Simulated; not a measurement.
Program: an electronic-structure code.

Input:

```yaml
accuracy: low
crystal:
  lattice:
    - [7.885553, 0.0, 0.0]
    - [-3.942777, 6.82909, 0.0]
    - [0.0, 0.0, 14.612779]
  atoms:
    - { symbol: Ba, position: [0.70789003, 0.06026315, 0.75120837] }
    - { symbol: Ba, position: [1.06441863, 0.69502389, 0.77211917] }
    - { symbol: Ba, position: [0.35056978, 0.3339403, 0.77264806] }
    - { symbol: Ba, position: [0.96630327, 0.30002617, 0.23464729] }
    - { symbol: Ba, position: [0.35559722, 0.03438094, 0.26702181] }
    - { symbol: Ba, position: [0.67865314, 0.67409603, 0.27765294] }
    - { symbol: Ba, position: [0.69618674, 0.31879345, 0.50710102] }
    - { symbol: Ba, position: [0.61235372, 0.3165459, 0.01346748] }
    - { symbol: Ba, position: [-0.00424833, 0.02498123, 0.49018825] }
    - { symbol: Ba, position: [-0.02140184, -0.01491555, 1.01678463] }
    - { symbol: Ga, position: [0.1208553, 0.44896184, 0.56596654] }
    - { symbol: Ga, position: [0.51224351, 0.63918295, 0.57715888] }
    - { symbol: Ga, position: [0.27943057, 0.85659074, 0.5849] }
    - { symbol: Ga, position: [0.51015516, 0.8314192, 0.1419126] }
    - { symbol: Ga, position: [0.36207886, 0.47616885, 0.09950696] }
    - { symbol: Ga, position: [0.08698102, 0.62651756, 0.09380636] }
    - { symbol: Ga, position: [0.13424051, 0.45964814, 0.95600125] }
    - { symbol: Ga, position: [0.54742944, 0.68948654, 0.94758827] }
    - { symbol: Ga, position: [0.36160186, 0.86545781, 0.96893031] }
    - { symbol: Ga, position: [0.48506522, 0.86946235, 0.44813556] }
    - { symbol: Ga, position: [0.34333085, 0.45200768, 0.41007514] }
    - { symbol: Ga, position: [0.11144156, 0.63374945, 0.41392709] }
    - { symbol: H, position: [-0.00879281, -0.02466903, 0.80713289] }
    - { symbol: H, position: [-0.00466693, -9.041e-05, 0.30703806] }
    - { symbol: H, position: [0.76625148, 0.39218069, 0.77221621] }
    - { symbol: H, position: [0.67644167, 0.34995395, 0.18052721] }
basis:
  ecutwfc: 420.0
kpoints:
  mp_grid: { grid: [2, 2, 1] }
hamiltonian:
  xc: pbe
scf:
  occupations: { method: fermi_dirac, width: 0.05 }
  lower_state_search: "off"
  max_iter: 97
md:
  timestep: 0.5
  n_steps: 25
  ensemble: nvt_nose_hoover
  temperature: 1440.0
  initial_velocities: maxwell_boltzmann
  seed: 473689
  nose_hoover: { tau: 50.0, chain_length: 5 }
  dt: 0.5
```

Command:

```bash
$ dft run input.yaml --threads 4 --pin off --max-ram 10240MiB --backend cpu --events-out ev --progress --plain --runs-dir out
```

**Question.** What does the program answer?

**Answer.** The program refused the input.

```
Error: YAML parse error: error: line 52 column 3: unknown field `dt`, expected one of timestep, n_steps, ensemble, temperature, temperature_schedule, friction, pressure, stress_2d, fix_cell, beads, quantum_up_to, nose_hoover, initial_velocities, initial_site_velocities, seed, constraints, density_extrapolation, masses
  --> <input>:52:3
   |
50 |   seed: 473689
51 |   nose_hoover: { tau: 50.0, chain_length: 5 }
52 |   dt: 0.5
   |   ^ unknown field `dt`, expected one of timestep, n_steps, ensemble, temperature, temperature_schedule, friction, pressure, stress_2d, fix_cell, beads, quantum_up_to, nose_hoover, initial_velocities, initial_site_velocities, seed, constraints, density_extrapolation, masses
53 | checkpoint: { write: ck, compress: false, write_wavefunctions: fals…
```

The PBE dynamics run behind this (26 atoms in its input) lasted 0.03 s of wall time on 4 threads of Intel Xeon Platinum 8259CL (Skylake/Cascade Lake). The host was shared, so the time is rough. The program was a development build.
